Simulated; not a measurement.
**AsNH (quartet): PBE, BLYP, r2SCAN, B97M-V, PBE0, B3LYP over vertical spin and charge gaps, def2-QZVPP**

Aim: run AsNH (quartet) with these functionals over vertical spin and charge gaps, and hold them against the top wave-function level at the same points.

The runs use an electronic-structure code, Gaussian basis; def2-QZVPP, all electrons in the functionals.

To be run: PBE, BLYP, r2SCAN, B97M-V, PBE0, B3LYP, at charge 0, quartet; charge 0, doublet; charge 0, sextet; charge 1, triplet; charge 1, quintet.

10 further runs of the same task are left out: 1 that didn't finish, 9 set aside as unsound or not needed.

**1. The geometry**

The geometry is a PBE0/def2-TZVP stationary point (not a proven minimum). No spin-orbit coupling is included. The filled d shell of As may be among the frozen orbitals whatever the setting's name suggests; the logs give the count.

3 atoms, charge 0, spin multiplicity 4.

Atoms are counted from 1 here; the program's logs count them from 0.

Bond lengths: N1–As2 1.934 Å, N1–H3 1.028 Å. Angles: As2–N1–H3 108.2°.

No dispersion term is added; B97M-V holds VV10 nonlocal correlation. B3LYP takes the VWN-RPA correlation.

The geometry shown and the zero of energy belong to the point charge 0, quartet. The yardstick, RCCSD(T), and other wave-function levels (R restricted, U unrestricted, valence and pair active spaces) come from earlier runs.

**2. PBE, charge 0, quartet**

File in.yaml:

```yaml
crystal:
  periodic: [false, false, false]
  atoms:
    - {symbol: N, position_ang: [0.000000, -0.130932, 1.602053]}
    - {symbol: As, position_ang: [0.000000, 0.013459, -0.326343]}
    - {symbol: H, position_ang: [0.000000, 0.819065, 1.994823]}
basis:
  gaussian: {orbitals: "def2-QZVPP.json"}
magnetization: {spin_polarized: true, initial_magnetization: 3}
hamiltonian: {xc: {name: PBE}}
output: {orbitals: {seedname: orbitals}}
```

On the command line:

```bash
$ dft run in.yaml --threads 1 --pin off --events-out ev --progress --plain --max-ram 2393MiB
```

Output, shortened:

```text
Functional definition: PBE
  name "PBE"
  cite "Perdew, Burke & Ernzerhof, Phys. Rev. Lett. 77, 3865 (1996) doi:10.1103/PhysRevLett.77.3865"
  parent pbe
[...]
724 factors; their error is unknown
[...]
mean field -62335.14376879 eV, -2290.7742812249 hartree, gradient 1.1e-5 eV, S^2 3.756013; 4 other end points of the search recorded, 0 dependent functions left out
reference -62335.14380233 eV, -2290.7742824577 hartree; 22, 19 occupied and 154, 157 virtual orbitals, 724 factors
Total energy: -62335.14380233 eV, -2290.7742824577 hartree
```

It took 11 s on 1 thread of Arm Neoverse V1, shared host; peak memory 0.29 GiB.

From the report: ⟨S²⟩ of the determinant 3.756 (pure quartet: 3.75).

**3. PBE, charge 0, doublet**

in.yaml, as its differences from that of step 2:

```diff
@@ -8,3 +8,3 @@
   gaussian: {orbitals: "def2-QZVPP.json"}
-magnetization: {spin_polarized: true, initial_magnetization: 3}
+magnetization: {spin_polarized: true, initial_magnetization: 1}
 hamiltonian: {xc: {name: PBE}}
```

Same command.

Output, shortened:

```text
Functional definition: PBE
  name "PBE"
  cite "Perdew, Burke & Ernzerhof, Phys. Rev. Lett. 77, 3865 (1996) doi:10.1103/PhysRevLett.77.3865"
  parent pbe
[...]
724 factors; their error is unknown
[...]
mean field -62336.71826880 eV, -2290.8321430330 hartree, gradient 2.6e-5 eV, S^2 0.793594; 5 other end points of the search recorded, 0 dependent functions left out
reference -62336.71829976 eV, -2290.8321441709 hartree; 21, 20 occupied and 155, 156 virtual orbitals, 724 factors
Total energy: -62336.71829976 eV, -2290.8321441709 hartree
```

Wall time 11 s (1 thread of Arm Neoverse V1, shared host); peak memory 0.29 GiB.

From the report: ⟨S²⟩ of the determinant 0.794 (pure doublet: 0.75).

From charge 0, quartet: -1.574 eV.

**4. PBE, charge 0, sextet**

in.yaml, as its differences from that of step 3:

```diff
@@ -8,3 +8,3 @@
   gaussian: {orbitals: "def2-QZVPP.json"}
-magnetization: {spin_polarized: true, initial_magnetization: 1}
+magnetization: {spin_polarized: true, initial_magnetization: 5}
 hamiltonian: {xc: {name: PBE}}
```

Launched as before.

Output, shortened:

```text
Functional definition: PBE
  name "PBE"
  cite "Perdew, Burke & Ernzerhof, Phys. Rev. Lett. 77, 3865 (1996) doi:10.1103/PhysRevLett.77.3865"
  parent pbe
[...]
724 factors; their error is unknown
[...]
mean field -62330.00063648 eV, -2290.5852745988 hartree, gradient 2.5e-5 eV, S^2 8.754398; 0 other end points of the search recorded, 0 dependent functions left out
reference -62330.00067248 eV, -2290.5852759218 hartree; 23, 18 occupied and 153, 158 virtual orbitals, 724 factors
Total energy: -62330.00067248 eV, -2290.5852759218 hartree
```

Wall time 4.1 s (1 thread of Arm Neoverse V1, shared host).

From the report: ⟨S²⟩ of the determinant 8.754 (pure sextet: 8.75).

From charge 0, quartet: +5.143 eV.

**5. PBE, charge 1, triplet**

in.yaml, as its differences from that of step 4:

```diff
@@ -8,3 +8,4 @@
   gaussian: {orbitals: "def2-QZVPP.json"}
-magnetization: {spin_polarized: true, initial_magnetization: 5}
+total_charge: 1
+magnetization: {spin_polarized: true, initial_magnetization: 2}
 hamiltonian: {xc: {name: PBE}}
```

Same command.

Output, shortened:

```text
Functional definition: PBE
  name "PBE"
  cite "Perdew, Burke & Ernzerhof, Phys. Rev. Lett. 77, 3865 (1996) doi:10.1103/PhysRevLett.77.3865"
  parent pbe
[...]
724 factors; their error is unknown
[...]
mean field -62326.47172866 eV, -2290.4555896285 hartree, gradient 9.6e-6 eV, S^2 2.004886; 15 other end points of the search recorded, 0 dependent functions left out
reference -62326.47176299 eV, -2290.4555908902 hartree; 21, 19 occupied and 155, 157 virtual orbitals, 724 factors
Total energy: -62326.47176299 eV, -2290.4555908902 hartree
```

It took 34 s on 1 thread of Arm Neoverse V1, shared host; peak memory 0.31 GiB.

From the report: ⟨S²⟩ of the determinant 2.005 (pure triplet: 2.00).

From charge 0, quartet: +8.672 eV.

**6. PBE, charge 1, quintet**

in.yaml, as its differences from that of step 5:

```diff
@@ -9,3 +9,3 @@
 total_charge: 1
-magnetization: {spin_polarized: true, initial_magnetization: 2}
+magnetization: {spin_polarized: true, initial_magnetization: 4}
 hamiltonian: {xc: {name: PBE}}
```

Launched as before.

Output, shortened:

```text
Functional definition: PBE
  name "PBE"
  cite "Perdew, Burke & Ernzerhof, Phys. Rev. Lett. 77, 3865 (1996) doi:10.1103/PhysRevLett.77.3865"
  parent pbe
[...]
724 factors; their error is unknown
[...]
mean field -62324.50445576 eV, -2290.3832936829 hartree, gradient 2.0e-5 eV, S^2 6.004875; 0 other end points of the search recorded, 0 dependent functions left out
reference -62324.50449308 eV, -2290.3832950544 hartree; 22, 18 occupied and 154, 158 virtual orbitals, 724 factors
Total energy: -62324.50449308 eV, -2290.3832950544 hartree
```

Run time: 4 s. Hardware: 1 thread of Arm Neoverse V1, shared host.

From the report: ⟨S²⟩ of the determinant 6.005 (pure quintet: 6.00).

From charge 0, quartet: +10.639 eV.

**7. BLYP, charge 0, quartet**

in.yaml, as its differences from that of step 6:

```diff
@@ -8,5 +8,3 @@
   gaussian: {orbitals: "def2-QZVPP.json"}
-total_charge: 1
-magnetization: {spin_polarized: true, initial_magnetization: 4}
-hamiltonian: {xc: {name: PBE}}
-output: {orbitals: {seedname: orbitals}}
+magnetization: {spin_polarized: true, initial_magnetization: 3}
+hamiltonian: {xc: {name: BLYP}}
```

Launched as before.

Output, shortened:

```text
Functional definition: BLYP
  name "BLYP"
  cite "Becke, Phys. Rev. A 38, 3098 (1988) doi:10.1103/PhysRevA.38.3098"
  cite "Lee, Yang & Parr, Phys. Rev. B 37, 785 (1988) doi:10.1103/PhysRevB.37.785"
[...]
724 factors; their error is unknown
[...]
mean field -62347.16348565 eV, -2291.2159976723 hartree, gradient 2.6e-5 eV, S^2 3.755055; 4 other end points of the search recorded, 0 dependent functions left out
reference -62347.16373792 eV, -2291.2160069433 hartree; 22, 19 occupied and 154, 157 virtual orbitals, 724 factors
Total energy: -62347.16373792 eV, -2291.2160069433 hartree
```

Wall time 11 s (1 thread of Arm Neoverse V1, shared host); peak memory 0.29 GiB.

From the report: ⟨S²⟩ of the determinant 3.755 (pure quartet: 3.75).

**8. BLYP, charge 0, doublet**

in.yaml, as its differences from that of step 7:

```diff
@@ -8,3 +8,3 @@
   gaussian: {orbitals: "def2-QZVPP.json"}
-magnetization: {spin_polarized: true, initial_magnetization: 3}
+magnetization: {spin_polarized: true, initial_magnetization: 1}
 hamiltonian: {xc: {name: BLYP}}
```

Launched as before.

Output, shortened:

```text
Functional definition: BLYP
  name "BLYP"
  cite "Becke, Phys. Rev. A 38, 3098 (1988) doi:10.1103/PhysRevA.38.3098"
  cite "Lee, Yang & Parr, Phys. Rev. B 37, 785 (1988) doi:10.1103/PhysRevB.37.785"
[...]
724 factors; their error is unknown
[...]
mean field -62348.84593306 eV, -2291.2778264744 hartree, gradient 2.8e-5 eV, S^2 0.768361; 5 other end points of the search recorded, 0 dependent functions left out
reference -62348.84617869 eV, -2291.2778355009 hartree; 21, 20 occupied and 155, 156 virtual orbitals, 724 factors
Total energy: -62348.84617869 eV, -2291.2778355009 hartree
```

It took 11 s on 1 thread of Arm Neoverse V1, shared host; peak memory 0.29 GiB.

From the report: ⟨S²⟩ of the determinant 0.768 (pure doublet: 0.75).

From charge 0, quartet: -1.682 eV.

**9. BLYP, charge 0, sextet**

in.yaml, as its differences from that of step 8:

```diff
@@ -8,3 +8,3 @@
   gaussian: {orbitals: "def2-QZVPP.json"}
-magnetization: {spin_polarized: true, initial_magnetization: 1}
+magnetization: {spin_polarized: true, initial_magnetization: 5}
 hamiltonian: {xc: {name: BLYP}}
```

Same command.

Output, shortened:

```text
Functional definition: BLYP
  name "BLYP"
  cite "Becke, Phys. Rev. A 38, 3098 (1988) doi:10.1103/PhysRevA.38.3098"
  cite "Lee, Yang & Parr, Phys. Rev. B 37, 785 (1988) doi:10.1103/PhysRevB.37.785"
[...]
724 factors; their error is unknown
[...]
mean field -62341.85066819 eV, -2291.0207552318 hartree, gradient 7.0e-6 eV, S^2 8.753999; 1 other end points of the search recorded, 0 dependent functions left out
reference -62341.85092194 eV, -2291.0207645568 hartree; 23, 18 occupied and 153, 158 virtual orbitals, 724 factors
Total energy: -62341.85092194 eV, -2291.0207645568 hartree
```

It took 6.5 s on 1 thread of Arm Neoverse V1, shared host.

From the report: ⟨S²⟩ of the determinant 8.754 (pure sextet: 8.75).

From charge 0, quartet: +5.313 eV.

**10. BLYP, charge 1, triplet**

in.yaml, as its differences from that of step 9:

```diff
@@ -8,3 +8,4 @@
   gaussian: {orbitals: "def2-QZVPP.json"}
-magnetization: {spin_polarized: true, initial_magnetization: 5}
+total_charge: 1
+magnetization: {spin_polarized: true, initial_magnetization: 2}
 hamiltonian: {xc: {name: BLYP}}
```

The command is unchanged.

Output, shortened:

```text
Functional definition: BLYP
  name "BLYP"
  cite "Becke, Phys. Rev. A 38, 3098 (1988) doi:10.1103/PhysRevA.38.3098"
  cite "Lee, Yang & Parr, Phys. Rev. B 37, 785 (1988) doi:10.1103/PhysRevB.37.785"
[...]
724 factors; their error is unknown
[...]
mean field -62338.70735730 eV, -2290.9052406874 hartree, gradient 2.2e-5 eV, S^2 2.003875; 15 other end points of the search recorded, 0 dependent functions left out
reference -62338.70761052 eV, -2290.9052499931 hartree; 21, 19 occupied and 155, 157 virtual orbitals, 724 factors
Total energy: -62338.70761052 eV, -2290.9052499931 hartree
```

Wall time 37 s (1 thread of Arm Neoverse V1, shared host); peak memory 0.31 GiB.

From the report: ⟨S²⟩ of the determinant 2.004 (pure triplet: 2.00).

From charge 0, quartet: +8.456 eV.

**11. BLYP, charge 1, quintet**

in.yaml, as its differences from that of step 10:

```diff
@@ -9,3 +9,3 @@
 total_charge: 1
-magnetization: {spin_polarized: true, initial_magnetization: 2}
+magnetization: {spin_polarized: true, initial_magnetization: 4}
 hamiltonian: {xc: {name: BLYP}}
```

Same command.

Output, shortened:

```text
Functional definition: BLYP
  name "BLYP"
  cite "Becke, Phys. Rev. A 38, 3098 (1988) doi:10.1103/PhysRevA.38.3098"
  cite "Lee, Yang & Parr, Phys. Rev. B 37, 785 (1988) doi:10.1103/PhysRevB.37.785"
[...]
724 factors; their error is unknown
[...]
mean field -62336.58044786 eV, -2290.8270782070 hartree, gradient 1.8e-5 eV, S^2 6.004465; 0 other end points of the search recorded, 0 dependent functions left out
reference -62336.58070029 eV, -2290.8270874837 hartree; 22, 18 occupied and 154, 158 virtual orbitals, 724 factors
Total energy: -62336.58070029 eV, -2290.8270874837 hartree
```

It took 4.8 s on 1 thread of Arm Neoverse V1, shared host.

From the report: ⟨S²⟩ of the determinant 6.004 (pure quintet: 6.00).

From charge 0, quartet: +10.583 eV.

**12. r2SCAN, charge 0, quartet**

in.yaml, as its differences from that of step 11:

```diff
@@ -8,4 +8,3 @@
   gaussian: {orbitals: "def2-QZVPP.json"}
-total_charge: 1
-magnetization: {spin_polarized: true, initial_magnetization: 4}
-hamiltonian: {xc: {name: BLYP}}
+magnetization: {spin_polarized: true, initial_magnetization: 3}
+hamiltonian: {xc: {name: r2SCAN}}
```

The command is unchanged.

Output, shortened:

```text
Functional definition: r2SCAN
  name "r2SCAN"
  cite "Furness, Kaplan, Ning, Perdew & Sun, J. Phys. Chem. Lett. 11, 8208 (2020) doi:10.1021/acs.jpclett.0c02405"
  cite "Furness, Kaplan, Ning, Perdew & Sun, J. Phys. Chem. Lett. 11, 9248 (2020) doi:10.1021/acs.jpclett.0c03077"
  parent r2scan
[...]
724 factors; their error is unknown
[...]
mean field -62344.98052817 eV, -2291.1357754648 hartree, gradient 1.7e-5 eV, S^2 3.764804; 1 other end points of the search recorded, 0 dependent functions left out
reference -62344.98054055 eV, -2291.1357759196 hartree; 22, 19 occupied and 154, 157 virtual orbitals, 724 factors
Total energy: -62344.98054055 eV, -2291.1357759196 hartree
```

Run time: 13 s. Hardware: 1 thread of Arm Neoverse V1, shared host.

From the report: ⟨S²⟩ of the determinant 3.765 (pure quartet: 3.75).

**13. r2SCAN, charge 0, doublet**

in.yaml, as its differences from that of step 12:

```diff
@@ -8,3 +8,3 @@
   gaussian: {orbitals: "def2-QZVPP.json"}
-magnetization: {spin_polarized: true, initial_magnetization: 3}
+magnetization: {spin_polarized: true, initial_magnetization: 1}
 hamiltonian: {xc: {name: r2SCAN}}
```

The command is unchanged.

Output, shortened:

```text
Functional definition: r2SCAN
  name "r2SCAN"
  cite "Furness, Kaplan, Ning, Perdew & Sun, J. Phys. Chem. Lett. 11, 8208 (2020) doi:10.1021/acs.jpclett.0c02405"
  cite "Furness, Kaplan, Ning, Perdew & Sun, J. Phys. Chem. Lett. 11, 9248 (2020) doi:10.1021/acs.jpclett.0c03077"
  parent r2scan
[...]
724 factors; their error is unknown
[...]
mean field -62346.19705904 eV, -2291.1804821496 hartree, gradient 2.1e-5 eV, S^2 1.073302; 6 other end points of the search recorded, 0 dependent functions left out
reference -62346.19707125 eV, -2291.1804825981 hartree; 21, 20 occupied and 155, 156 virtual orbitals, 724 factors
Total energy: -62346.19707125 eV, -2291.1804825981 hartree
```

It took 35 s on 1 thread of Arm Neoverse V1, shared host; peak memory 0.35 GiB.

From the report: ⟨S²⟩ of the determinant 1.073 (pure doublet: 0.75).

From charge 0, quartet: -1.217 eV.

**14. r2SCAN, charge 0, sextet**

in.yaml, as its differences from that of step 13:

```diff
@@ -8,3 +8,3 @@
   gaussian: {orbitals: "def2-QZVPP.json"}
-magnetization: {spin_polarized: true, initial_magnetization: 1}
+magnetization: {spin_polarized: true, initial_magnetization: 5}
 hamiltonian: {xc: {name: r2SCAN}}
```

Launched as before.

Output, shortened:

```text
Functional definition: r2SCAN
  name "r2SCAN"
  cite "Furness, Kaplan, Ning, Perdew & Sun, J. Phys. Chem. Lett. 11, 8208 (2020) doi:10.1021/acs.jpclett.0c02405"
  cite "Furness, Kaplan, Ning, Perdew & Sun, J. Phys. Chem. Lett. 11, 9248 (2020) doi:10.1021/acs.jpclett.0c03077"
  parent r2scan
[...]
724 factors; their error is unknown
[...]
mean field -62339.87587701 eV, -2290.9481829945 hartree, gradient 8.0e-5 eV, S^2 8.758659; 0 other end points of the search recorded, 0 dependent functions left out
reference -62339.87588962 eV, -2290.9481834579 hartree; 23, 18 occupied and 153, 158 virtual orbitals, 724 factors
Total energy: -62339.87588962 eV, -2290.9481834579 hartree
```

Run time: 11 s. Hardware: 1 thread of Arm Neoverse V1, shared host.

From the report: ⟨S²⟩ of the determinant 8.759 (pure sextet: 8.75).

From charge 0, quartet: +5.105 eV.

**15. r2SCAN, charge 1, triplet**

in.yaml, as its differences from that of step 14:

```diff
@@ -8,3 +8,4 @@
   gaussian: {orbitals: "def2-QZVPP.json"}
-magnetization: {spin_polarized: true, initial_magnetization: 5}
+total_charge: 1
+magnetization: {spin_polarized: true, initial_magnetization: 2}
 hamiltonian: {xc: {name: r2SCAN}}
```

The command is unchanged.

Output, shortened:

```text
Functional definition: r2SCAN
  name "r2SCAN"
  cite "Furness, Kaplan, Ning, Perdew & Sun, J. Phys. Chem. Lett. 11, 8208 (2020) doi:10.1021/acs.jpclett.0c02405"
  cite "Furness, Kaplan, Ning, Perdew & Sun, J. Phys. Chem. Lett. 11, 9248 (2020) doi:10.1021/acs.jpclett.0c03077"
  parent r2scan
[...]
724 factors; their error is unknown
[...]
mean field -62336.02552604 eV, -2290.8066852062 hartree, gradient 1.2e-5 eV, S^2 2.010765; 17 other end points of the search recorded, 0 dependent functions left out
reference -62336.02553869 eV, -2290.8066856710 hartree; 21, 19 occupied and 155, 157 virtual orbitals, 724 factors
Total energy: -62336.02553869 eV, -2290.8066856710 hartree
```

Run time: 85 s. Hardware: 1 thread of Arm Neoverse V1, shared host; peak memory 0.39 GiB.

From the report: ⟨S²⟩ of the determinant 2.011 (pure triplet: 2.00).

From charge 0, quartet: +8.955 eV.

**16. r2SCAN, charge 1, quintet**

in.yaml, as its differences from that of step 15:

```diff
@@ -9,3 +9,3 @@
 total_charge: 1
-magnetization: {spin_polarized: true, initial_magnetization: 2}
+magnetization: {spin_polarized: true, initial_magnetization: 4}
 hamiltonian: {xc: {name: r2SCAN}}
```

The command is unchanged.

Output, shortened:

```text
Functional definition: r2SCAN
  name "r2SCAN"
  cite "Furness, Kaplan, Ning, Perdew & Sun, J. Phys. Chem. Lett. 11, 8208 (2020) doi:10.1021/acs.jpclett.0c02405"
  cite "Furness, Kaplan, Ning, Perdew & Sun, J. Phys. Chem. Lett. 11, 9248 (2020) doi:10.1021/acs.jpclett.0c03077"
  parent r2scan
[...]
724 factors; their error is unknown
[...]
mean field -62334.36304010 eV, -2290.7455899750 hartree, gradient 4.5e-5 eV, S^2 6.009904; 0 other end points of the search recorded, 0 dependent functions left out
reference -62334.36305331 eV, -2290.7455904604 hartree; 22, 18 occupied and 154, 158 virtual orbitals, 724 factors
Total energy: -62334.36305331 eV, -2290.7455904604 hartree
```

It took 11 s on 1 thread of Arm Neoverse V1, shared host.

From the report: ⟨S²⟩ of the determinant 6.010 (pure quintet: 6.00).

From charge 0, quartet: +10.617 eV.

**17. B97M-V, charge 0, quartet**

in.yaml, as its differences from that of step 16:

```diff
@@ -8,4 +8,3 @@
   gaussian: {orbitals: "def2-QZVPP.json"}
-total_charge: 1
-magnetization: {spin_polarized: true, initial_magnetization: 4}
-hamiltonian: {xc: {name: r2SCAN}}
+magnetization: {spin_polarized: true, initial_magnetization: 3}
+hamiltonian: {xc: {name: B97M-V}}
```

The command is unchanged.

Output, shortened:

```text
Functional definition: B97M-V
  name "B97M-V"
  cite "Mardirossian & Head-Gordon, J. Chem. Phys. 142, 074111 (2015) doi:10.1063/1.4907719"
  cite "Becke, J. Chem. Phys. 107, 8554 (1997) doi:10.1063/1.475007"
  cite "Vydrov & Van Voorhis, J. Chem. Phys. 133, 244103 (2010) doi:10.1063/1.3521275"
  # Of w^i u^j: cxij and so on, Table III.
[...]
  gx(w, u) = cx00 + cx01*u + cx02*u^2 + (cx10 + cx11*u)*w
[...]
  gos(w, u) = cos00 + cos01*u + cos03*u^3 + cos10*w + cos32*w^3*u^2
[...]
      + integral(e_c_pw_mod_opposite_spin*gos(b97_w_opposite, b97_u_opposite)) + vv10(b, c)
724 factors; their error is unknown
[...]
mean field -62334.31241733 eV, -2290.7437296224 hartree, gradient 1.3e-5 eV, S^2 3.762079; 4 other end points of the search recorded, 0 dependent functions left out
reference -62334.31246482 eV, -2290.7437313677 hartree; 22, 19 occupied and 154, 157 virtual orbitals, 724 factors
Total energy: -62334.31246482 eV, -2290.7437313677 hartree
```

Run time: 43 s. Hardware: 1 thread of Arm Neoverse V1, shared host; peak memory 0.38 GiB.

From the report: ⟨S²⟩ of the determinant 3.762 (pure quartet: 3.75).

**18. B97M-V, charge 0, doublet**

in.yaml, as its differences from that of step 17:

```diff
@@ -8,3 +8,3 @@
   gaussian: {orbitals: "def2-QZVPP.json"}
-magnetization: {spin_polarized: true, initial_magnetization: 3}
+magnetization: {spin_polarized: true, initial_magnetization: 1}
 hamiltonian: {xc: {name: B97M-V}}
```

Launched as before.

Output, shortened:

```text
Functional definition: B97M-V
  name "B97M-V"
  cite "Mardirossian & Head-Gordon, J. Chem. Phys. 142, 074111 (2015) doi:10.1063/1.4907719"
  cite "Becke, J. Chem. Phys. 107, 8554 (1997) doi:10.1063/1.475007"
  cite "Vydrov & Van Voorhis, J. Chem. Phys. 133, 244103 (2010) doi:10.1063/1.3521275"
  # Of w^i u^j: cxij and so on, Table III.
[...]
  gx(w, u) = cx00 + cx01*u + cx02*u^2 + (cx10 + cx11*u)*w
[...]
  gos(w, u) = cos00 + cos01*u + cos03*u^3 + cos10*w + cos32*w^3*u^2
[...]
      + integral(e_c_pw_mod_opposite_spin*gos(b97_w_opposite, b97_u_opposite)) + vv10(b, c)
724 factors; their error is unknown
[...]
mean field -62335.56998393 eV, -2290.7899443424 hartree, gradient 1.3e-5 eV, S^2 0.994352; 6 other end points of the search recorded, 0 dependent functions left out
reference -62335.57002958 eV, -2290.7899460202 hartree; 21, 20 occupied and 155, 156 virtual orbitals, 724 factors
Total energy: -62335.57002958 eV, -2290.7899460202 hartree
```

It took 49 s on 1 thread of Arm Neoverse V1, shared host; peak memory 0.38 GiB.

From the report: ⟨S²⟩ of the determinant 0.994 (pure doublet: 0.75).

From charge 0, quartet: -1.258 eV.

[end of part 1 of 2]
